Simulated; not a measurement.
# Ionising neptunium step by step, Np to Np⁸⁺

Wanted: the ionisation ladder of neptunium and its errors against NIST. Each value is a difference of total energies (Δ-SCF).

Method: scalar-relativistic Kohn-Sham, PBEsol, spin-polarised, spherical densities, finite nucleus; open shells are filled with parallel spins first. Code: a radial shooting solver on a logarithmic mesh, Libxc functionals.

**What was measured.**

NIST Atomic Spectra Database reports: ionisation energy of Np 6.26554 eV.

The runs below are set against these values where they give the same quantity.

## (1) The system

```
element             : neptunium (Z = 93)
charges             : 0 to 8
first configuration : [Rn] 5f4 6d1 7s2
last configuration  : [Hg] 5f1 6p4
```

Outer shells as boxes (Hund's rule):

Np
```
[Rn] core
5f [↑ ][↑ ][↑ ][↑ ][  ][  ][  ]
6d [↑ ][  ][  ][  ][  ]
7s [↑↓]
```

Np⁸⁺
```
[Hg] core
5f [↑ ][  ][  ][  ][  ][  ][  ]
6p [↑↓][↑ ][↑ ]
```

In the logs a row gives level, spin channel, occupation and eigenvalue; Etot, Ekin, Encl (electron-nucleus), Eh (Hartree) and Exc are energies, all in hartree; err is the last residual, it the number of iterations.

## (2) Np, [Rn] 5f4 6d1 7s2

Settings of this run:

```text
Z 93
configuration [Rn] 5f4 6d1 7s2
relativity scalar-relativistic
functional pbe_sol,pbe_sol
spin polarised
nucleus finite rms 5.7436 fm
c 137.035999084
```

Standard output:

```text
1s      1   1.0000       -4372.66742032
2s      1   1.0000        -821.11804018
2p      1   3.0000        -680.22462918
3s      1   1.0000        -208.10324835
3p      1   3.0000        -169.07398534
3d      1   5.0000        -135.63071592
4s      1   1.0000         -53.38742303
4p      1   3.0000         -40.63413857
4d      1   5.0000         -27.95226404
4f      1   7.0000         -14.57988804
5s      1   1.0000         -11.96831377
5p      1   3.0000          -8.00329623
5d      1   5.0000          -3.87018531
5f      1   4.0000          -0.18794591
6s      1   1.0000          -1.86496232
6p      1   3.0000          -0.90914476
6d      1   1.0000          -0.09863166
7s      1   1.0000          -0.16854882
1s      2   1.0000       -4372.66748819
2s      2   1.0000        -821.11718438
2p      2   3.0000        -680.22387881
3s      2   1.0000        -208.08948674
3p      2   3.0000        -169.05968146
3d      2   5.0000        -135.61931570
4s      2   1.0000         -53.37769292
4p      2   3.0000         -40.62568296
4d      2   5.0000         -27.94297796
4f      2   7.0000         -14.56589390
5s      2   1.0000         -11.92138338
5p      2   3.0000          -7.94173073
5d      2   5.0000          -3.79312288
5f      2   0.0000          -0.10468263
6s      2   1.0000          -1.77858922
6p      2   3.0000          -0.83631717
6d      2   0.0000          -0.06034589
7s      2   1.0000          -0.14303326
Etot -28741.44193407786
Ekin 33903.68566397145
Encl -72853.18822922518
Eh 10682.187880775855
Exc -474.1272495999831
err 1.868208333059478e-09
it 15
```

The top filled level is 6d up, -2.684 eV.

From the orbitals of this run (lengths in bohr):

```csv
level,occupation,energy (eV),<r>,outermost maximum (interpolated),90 % within,nodes
6p up,3,-24.739,1.775,1.57,2.56,4
6p down,3,-22.757,1.793,1.58,2.60,4
5f up,4,-5.114,1.399,1.02,2.27,1
7s up,1,-4.586,3.918,3.37,5.72,6
7s down,1,-3.892,4.107,3.50,6.03,6
5f down,0,-2.849,1.443,1.02,2.38,1
6d up,1,-2.684,3.131,2.33,4.95,3
6d down,0,-1.642,3.472,2.43,5.64,3
```

The radial density on a logarithmic grid:

```csv
r (bohr),4πr²ρ (e/bohr)
0.000740,15.69
0.00120,29.27
0.00195,52.09
0.00315,84.00
0.00509,117.9
0.00823,134.8
0.0134,123.1
0.0217,126.2
0.0350,175.8
0.0566,162.8
0.0922,159.4
0.149,150.5
0.241,117.3
0.389,88.54
0.629,40.96
1.02,20.60
1.65,8.896
2.67,2.319
4.32,0.7074
7.04,0.07998
```

## (3) Np⁺, [Rn] 5f4 6d1 7s1

Input: that of step 2 with these lines changed.

```diff
@@ -1,3 +1,3 @@
 Z 93
-configuration [Rn] 5f4 6d1 7s2
+configuration [Rn] 5f4 6d1 7s1
 relativity scalar-relativistic
```

Standard output:

```text
1s      1   1.0000       -4372.89550774
2s      1   1.0000        -821.34549392
2p      1   3.0000        -680.45206610
3s      1   1.0000        -208.33058899
3p      1   3.0000        -169.30132489
3d      1   5.0000        -135.85803687
4s      1   1.0000         -53.61482662
4p      1   3.0000         -40.86154375
4d      1   5.0000         -28.17967233
4f      1   7.0000         -14.80729246
5s      1   1.0000         -12.19575470
5p      1   3.0000          -8.23074537
5d      1   5.0000          -4.09765841
5f      1   4.0000          -0.41563185
6s      1   1.0000          -2.09291946
6p      1   3.0000          -1.13795074
6d      1   1.0000          -0.31479277
7s      1   1.0000          -0.36855579
1s      2   1.0000       -4372.89529694
2s      2   1.0000        -821.34440414
2p      2   3.0000        -680.45111581
3s      2   1.0000        -208.31660647
3p      2   3.0000        -169.28680019
3d      2   5.0000        -135.84640800
4s      2   1.0000         -53.60477810
4p      2   3.0000         -40.85274780
4d      2   5.0000         -28.17000494
4f      2   7.0000         -14.79290258
5s      2   1.0000         -12.14802834
5p      2   3.0000          -8.16822638
5d      2   5.0000          -4.01927979
5f      2   0.0000          -0.32707394
6s      2   1.0000          -2.00346531
6p      2   3.0000          -1.05784977
6d      2   0.0000          -0.24539591
7s      2   0.0000          -0.30255461
Etot -28741.217957631037
Ekin 33903.42824743016
Encl -72831.86215603283
Eh 10661.217776844293
Exc -474.0018258726543
err 1.02651048658888e-08
it 16
```

Ionisation energy of Np: 6.095 eV. The top filled level is 6d up, -8.566 eV.

## (4) Np²⁺, [Rn] 5f5

Input: that of step 3 with these lines changed.

```diff
@@ -1,3 +1,3 @@
 Z 93
-configuration [Rn] 5f4 6d1 7s1
+configuration [Rn] 5f5
 relativity scalar-relativistic
```

Standard output:

```text
1s      1   1.0000       -4373.00062720
2s      1   1.0000        -821.44106303
2p      1   3.0000        -680.54836714
3s      1   1.0000        -208.41514878
3p      1   3.0000        -169.38594579
3d      1   5.0000        -135.94300993
4s      1   1.0000         -53.70063583
4p      1   3.0000         -40.94761677
4d      1   5.0000         -28.26576133
4f      1   7.0000         -14.89246026
5s      1   1.0000         -12.28611299
5p      1   3.0000          -8.32590482
5d      1   5.0000          -4.20275595
5f      1   5.0000          -0.56072428
6s      1   1.0000          -2.24992258
6p      1   3.0000          -1.31440945
1s      2   1.0000       -4373.00073024
2s      2   1.0000        -821.44064043
2p      2   3.0000        -680.54798513
3s      2   1.0000        -208.39929285
3p      2   3.0000        -169.36947135
3d      2   5.0000        -135.93009045
4s      2   1.0000         -53.68972363
4p      2   3.0000         -40.93819501
4d      2   5.0000         -28.25546654
4f      2   7.0000         -14.87668139
5s      2   1.0000         -12.23281067
5p      2   3.0000          -8.25513038
5d      2   5.0000          -4.11314470
5f      2   0.0000          -0.46751519
6s      2   1.0000          -2.15153257
6p      2   3.0000          -1.23603502
Etot -28740.84893857834
Ekin 33902.76804958092
Encl -72821.62798049863
Eh 10652.11623538909
Exc -474.1052430497225
err 1.1331862193164366e-08
it 15
```

Removing an electron from Np⁺ costs 10.042 eV. Highest occupied level: 5f up at -15.258 eV.

## (5) Np³⁺, [Rn] 5f4

Input: that of step 4 with these lines changed.

```diff
@@ -1,3 +1,3 @@
 Z 93
-configuration [Rn] 5f5
+configuration [Rn] 5f4
 relativity scalar-relativistic
```

Standard output:

```text
1s      1   1.0000       -4373.52310938
2s      1   1.0000        -821.97209964
2p      1   3.0000        -681.07880735
3s      1   1.0000        -208.95428688
3p      1   3.0000        -169.92499651
3d      1   5.0000        -136.48192147
4s      1   1.0000         -54.23803315
4p      1   3.0000         -41.48471084
4d      1   5.0000         -28.80277952
4f      1   7.0000         -15.43016242
5s      1   1.0000         -12.81797173
5p      1   3.0000          -8.85339254
5d      1   5.0000          -4.72118373
5f      1   4.0000          -1.03015893
6s      1   1.0000          -2.71433156
6p      1   3.0000          -1.74356300
1s      2   1.0000       -4373.52319102
2s      2   1.0000        -821.97169877
2p      2   3.0000        -681.07844384
3s      2   1.0000        -208.94017604
3p      2   3.0000        -169.91033614
3d      2   5.0000        -136.47041561
4s      2   1.0000         -54.22833184
4p      2   3.0000         -41.47632405
4d      2   5.0000         -28.79360368
4f      2   7.0000         -15.41610642
5s      2   1.0000         -12.77050950
5p      2   3.0000          -8.79065484
5d      2   5.0000          -4.64244696
5f      2   0.0000          -0.94782537
6s      2   1.0000          -2.63126163
6p      2   3.0000          -1.67856683
Etot -28740.057392830695
Ekin 33902.2109277484
Encl -72773.29036513768
Eh 10604.540068533774
Exc -473.5180239751827
err 6.749094491238114e-09
it 15
```

E(Np³⁺) − E(Np²⁺) = 21.539 eV. Highest occupied level: 5f up at -28.032 eV.

## (6) Np⁴⁺, [Rn] 5f3

Input: that of step 5 with these lines changed.

```diff
@@ -1,3 +1,3 @@
 Z 93
-configuration [Rn] 5f4
+configuration [Rn] 5f3
 relativity scalar-relativistic
```

Standard output:

```text
1s      1   1.0000       -4374.11811344
2s      1   1.0000        -822.57784191
2p      1   3.0000        -681.68378579
3s      1   1.0000        -209.57030373
3p      1   3.0000        -170.54086151
3d      1   5.0000        -137.09766552
4s      1   1.0000         -54.85044980
4p      1   3.0000         -42.09653160
4d      1   5.0000         -29.41437423
4f      1   7.0000         -16.04268334
5s      1   1.0000         -13.41956377
5p      1   3.0000          -9.44824259
5d      1   5.0000          -5.30293313
5f      1   3.0000          -1.55614682
6s      1   1.0000          -3.22389161
6p      1   3.0000          -2.21246760
1s      2   1.0000       -4374.11817552
2s      2   1.0000        -822.57749260
2p      2   3.0000        -681.68346885
3s      2   1.0000        -209.55866504
3p      2   3.0000        -170.52877071
3d      2   5.0000        -137.08816923
4s      2   1.0000         -54.84246394
4p      2   3.0000         -42.08961806
4d      2   5.0000         -29.40679787
4f      2   7.0000         -16.03108018
5s      2   1.0000         -13.38035880
5p      2   3.0000          -9.39667039
5d      2   5.0000          -5.23881471
5f      2   0.0000          -1.48912760
6s      2   1.0000          -3.15884845
6p      2   3.0000          -2.16226689
Etot -28738.766639310554
Ekin 33901.21115006435
Encl -72718.27516565546
Eh 10551.126207508365
Exc -472.8288312278089
err 4.223985887780373e-09
it 15
```

Ionisation energy of Np³⁺: 35.123 eV. 5f up is the highest filled level (-42.345 eV).

## (7) Np⁵⁺, [Rn] 5f2

Input: that of step 6 with these lines changed.

```diff
@@ -1,3 +1,3 @@
 Z 93
-configuration [Rn] 5f3
+configuration [Rn] 5f2 7s0 6d0
 relativity scalar-relativistic
```

Standard output:

```text
1s      1   1.0000       -4374.77330178
2s      1   1.0000        -823.24557391
2p      1   3.0000        -682.35061131
3s      1   1.0000        -210.25006340
3p      1   3.0000        -171.22039760
3d      1   5.0000        -137.77712899
4s      1   1.0000         -55.52447826
4p      1   3.0000         -42.76963299
4d      1   5.0000         -30.08707038
4f      1   7.0000         -16.71652495
5s      1   1.0000         -14.07674468
5p      1   3.0000         -10.09626980
5d      1   5.0000          -5.93414082
5f      1   2.0000          -2.12749552
6s      1   1.0000          -3.76807775
6p      1   3.0000          -2.71297052
7s      1   0.0000          -1.48326196
6d      1   0.0000          -1.65228441
1s      2   1.0000       -4374.77334418
2s      2   1.0000        -823.24530790
2p      2   3.0000        -682.35036999
3s      2   1.0000        -210.24160059
3p      2   3.0000        -171.21160709
3d      2   5.0000        -137.77022009
4s      2   1.0000         -55.51868786
4p      2   3.0000         -42.76461212
4d      2   5.0000         -30.08155749
4f      2   7.0000         -16.70808162
5s      2   1.0000         -14.04816202
5p      2   3.0000         -10.05885522
5d      2   5.0000          -5.88805563
5f      2   0.0000          -2.07943642
6s      2   1.0000          -3.72303670
6p      2   3.0000          -2.67859639
7s      2   0.0000          -1.47141146
6d      2   0.0000          -1.63244630
Etot -28736.926440719708
Ekin 33899.707482166654
Encl -72657.71665633658
Eh 10493.144308451601
Exc -472.061575001384
err 2.34232880597111e-09
it 15
```

Removing an electron from Np⁴⁺ costs 50.074 eV. Highest occupied level: 5f up at -57.892 eV.

## (8) Np⁶⁺, [Rn] 5f1

Input: that of step 7 with these lines changed.

```diff
@@ -1,3 +1,3 @@
 Z 93
-configuration [Rn] 5f2 7s0 6d0
+configuration [Rn] 5f1 7s0 6d0
 relativity scalar-relativistic
```

Standard output:

```text
1s      1   1.0000       -4375.48171488
2s      1   1.0000        -823.96813327
2p      1   3.0000        -683.07213510
3s      1   1.0000        -210.98613248
3p      1   3.0000        -171.95616430
3d      1   5.0000        -138.51289757
4s      1   1.0000         -56.25245366
4p      1   3.0000         -43.49631712
4d      1   5.0000         -30.81314613
4f      1   7.0000         -17.44395163
5s      1   1.0000         -14.78118701
5p      1   3.0000         -10.78909280
5d      1   5.0000          -6.60668695
5f      1   1.0000          -2.73763710
6s      1   1.0000          -4.34114519
6p      1   3.0000          -3.24068486
7s      1   0.0000          -1.85232532
6d      1   0.0000          -2.10430690
1s      2   1.0000       -4375.48173668
2s      2   1.0000        -823.96798352
2p      2   3.0000        -683.07199930
3s      2   1.0000        -210.98154713
3p      2   3.0000        -171.95140209
3d      2   5.0000        -138.50915244
4s      2   1.0000         -56.24932753
4p      2   3.0000         -43.49360157
4d      2   5.0000         -30.81015781
4f      2   7.0000         -17.43937351
5s      2   1.0000         -14.76563647
5p      2   3.0000         -10.76883453
5d      2   5.0000          -6.58195438
5f      2   0.0000          -2.71191800
6s      2   1.0000          -4.31780307
6p      2   3.0000          -3.22304790
7s      2   0.0000          -1.84616441
6d      2   0.0000          -2.09399143
Etot -28734.495026889515
Ekin 33897.65198524415
Encl -72592.25463699081
Eh 10431.338879487626
Exc -471.2312546304805
err 1.1751004367473488e-08
it 14
```

Removing an electron from Np⁵⁺ costs 66.162 eV. Highest occupied level: 5f up at -74.495 eV.

## (9) Np⁷⁺, [Hg] 5f1 6p5

Input: that of step 8 with these lines changed.

```diff
@@ -1,3 +1,3 @@
 Z 93
-configuration [Rn] 5f1 7s0 6d0
+configuration [Hg] 5f1 6p5
 relativity scalar-relativistic
```

Standard output:

```text
1s      1   1.0000       -4376.10881314
2s      1   1.0000        -824.58685538
2p      1   3.0000        -683.69161617
3s      1   1.0000        -211.59955076
3p      1   3.0000        -172.56956437
3d      1   5.0000        -139.12643769
4s      1   1.0000         -56.86162638
4p      1   3.0000         -44.10487625
4d      1   5.0000         -31.42130556
4f      1   7.0000         -18.05198209
5s      1   1.0000         -15.37969574
5p      1   3.0000         -11.38417732
5d      1   5.0000          -7.19638605
5f      1   1.0000          -3.30440804
6s      1   1.0000          -4.89342060
6p      1   3.0000          -3.76340149
1s      2   1.0000       -4376.10669587
2s      2   1.0000        -824.58558908
2p      2   3.0000        -683.68981178
3s      2   1.0000        -211.59346919
3p      2   3.0000        -172.56316799
3d      2   5.0000        -139.12116599
4s      2   1.0000         -56.85631674
4p      2   3.0000         -44.09986370
4d      2   5.0000         -31.41581413
4f      2   7.0000         -18.04478327
5s      2   1.0000         -15.35856843
5p      2   3.0000         -11.35821693
5d      2   5.0000          -7.16331880
5f      2   0.0000          -3.25855127
6s      2   1.0000          -4.83808405
6p      2   2.0000          -3.70953918
Etot -28731.031683591696
Ekin 33894.13008203965
Encl -72534.01258487326
Eh 10379.469033584386
Exc -470.6182143424726
err 8.940715412432411e-09
it 14
```

E(Np⁷⁺) − E(Np⁶⁺) = 94.242 eV. Highest occupied level: 5f up at -89.918 eV.

## (10) Np⁸⁺, [Hg] 5f1 6p4

Input: that of step 9 with these lines changed.

```diff
@@ -1,3 +1,3 @@
 Z 93
-configuration [Hg] 5f1 6p5
+configuration [Hg] 5f1 6p4 7s0 6d0
 relativity scalar-relativistic
```

Standard output:

```text
1s      1   1.0000       -4376.76045672
2s      1   1.0000        -825.22896311
2p      1   3.0000        -684.33457703
3s      1   1.0000        -212.23563510
3p      1   3.0000        -173.20562236
3d      1   5.0000        -139.76265708
4s      1   1.0000         -57.49276458
4p      1   3.0000         -44.73530037
4d      1   5.0000         -32.05126210
4f      1   7.0000         -18.68179829
5s      1   1.0000         -15.99846078
5p      1   3.0000         -11.99902679
5d      1   5.0000          -7.80508122
5f      1   1.0000          -3.88913832
6s      1   1.0000          -5.46078718
6p      1   3.0000          -4.30048258
7s      1   0.0000          -2.63248839
6d      1   0.0000          -3.04883153
1s      2   1.0000       -4376.75598614
2s      2   1.0000        -825.22648270
2p      2   3.0000        -684.33094764
3s      2   1.0000        -212.22792786
3p      2   3.0000        -173.19744905
3d      2   5.0000        -139.75572739
4s      2   1.0000         -57.48507308
4p      2   3.0000         -44.72777645
4d      2   5.0000         -32.04303491
4f      2   7.0000         -18.67174178
5s      2   1.0000         -15.97121734
5p      2   3.0000         -11.96664184
5d      2   5.0000          -7.76222148
5f      2   0.0000          -3.81954270
6s      2   1.0000          -5.36583950
6p      2   1.0000          -4.20106365
7s      2   0.0000          -2.58708621
6d      2   0.0000          -2.96457303
Etot -28727.079244921868
Ekin 33890.10601985158
Encl -72473.48972738028
Eh 10326.320451747082
Exc -470.0159891402488
err 1.0332271461528566e-08
it 14
```

Ionisation energy of Np⁷⁺: 107.55 eV. 5f up is the highest filled level (-105.83 eV).

## (11) What came out

```csv
species,configuration,Δ-SCF (eV),−ε(HOMO) (eV),NIST (eV),error (%)
Np,[Rn] 5f4 6d1 7s2,6.095,2.684,6.266 (exp.),-2.7
Np⁺,[Rn] 5f4 6d1 7s1,10.042,8.566,11.5 (semi-emp.),-12.7
Np²⁺,[Rn] 5f5,21.539,15.258,19.7 (semi-emp.),+9.3
Np³⁺,[Rn] 5f4,35.123,28.032,33.8 (semi-emp.),+3.9
Np⁴⁺,[Rn] 5f3,50.074,42.345,48 (theory),+4.3
Np⁵⁺,[Rn] 5f2,66.162,57.892,65 (theory),+1.8
Np⁶⁺,[Rn] 5f1,94.242,74.495,92 (theory),+2.4
Np⁷⁺,[Hg] 5f1 6p5,107.55,89.918,107 (theory),+0.5
```

Reference values: NIST Atomic Spectra Database (exp. measured, semi-emp. semi-empirical, theory a theoretical value adopted there). Per unit of the charge left behind, the cost jumps most at Np²⁺ ([Rn] 5f5): from 10.042 to 21.539 eV. There the highest level belongs to another shell. The Δ-SCF values miss the measured or semi-empirical entries by -0.5 % in the signed mean; the largest miss is -12.7 % (Np⁺). Minus the highest eigenvalue gives 44 to 88 % of the Δ-SCF value along the ladder. Open shells are spherical and high-spin; term and fine-structure splittings are not resolved. Spin-orbit splitting is averaged out at the scalar-relativistic level.

Timing: 9 timed runs behind this took 0.33 to 4 s of wall time each (median 0.35 s), on one thread (processor not recorded).
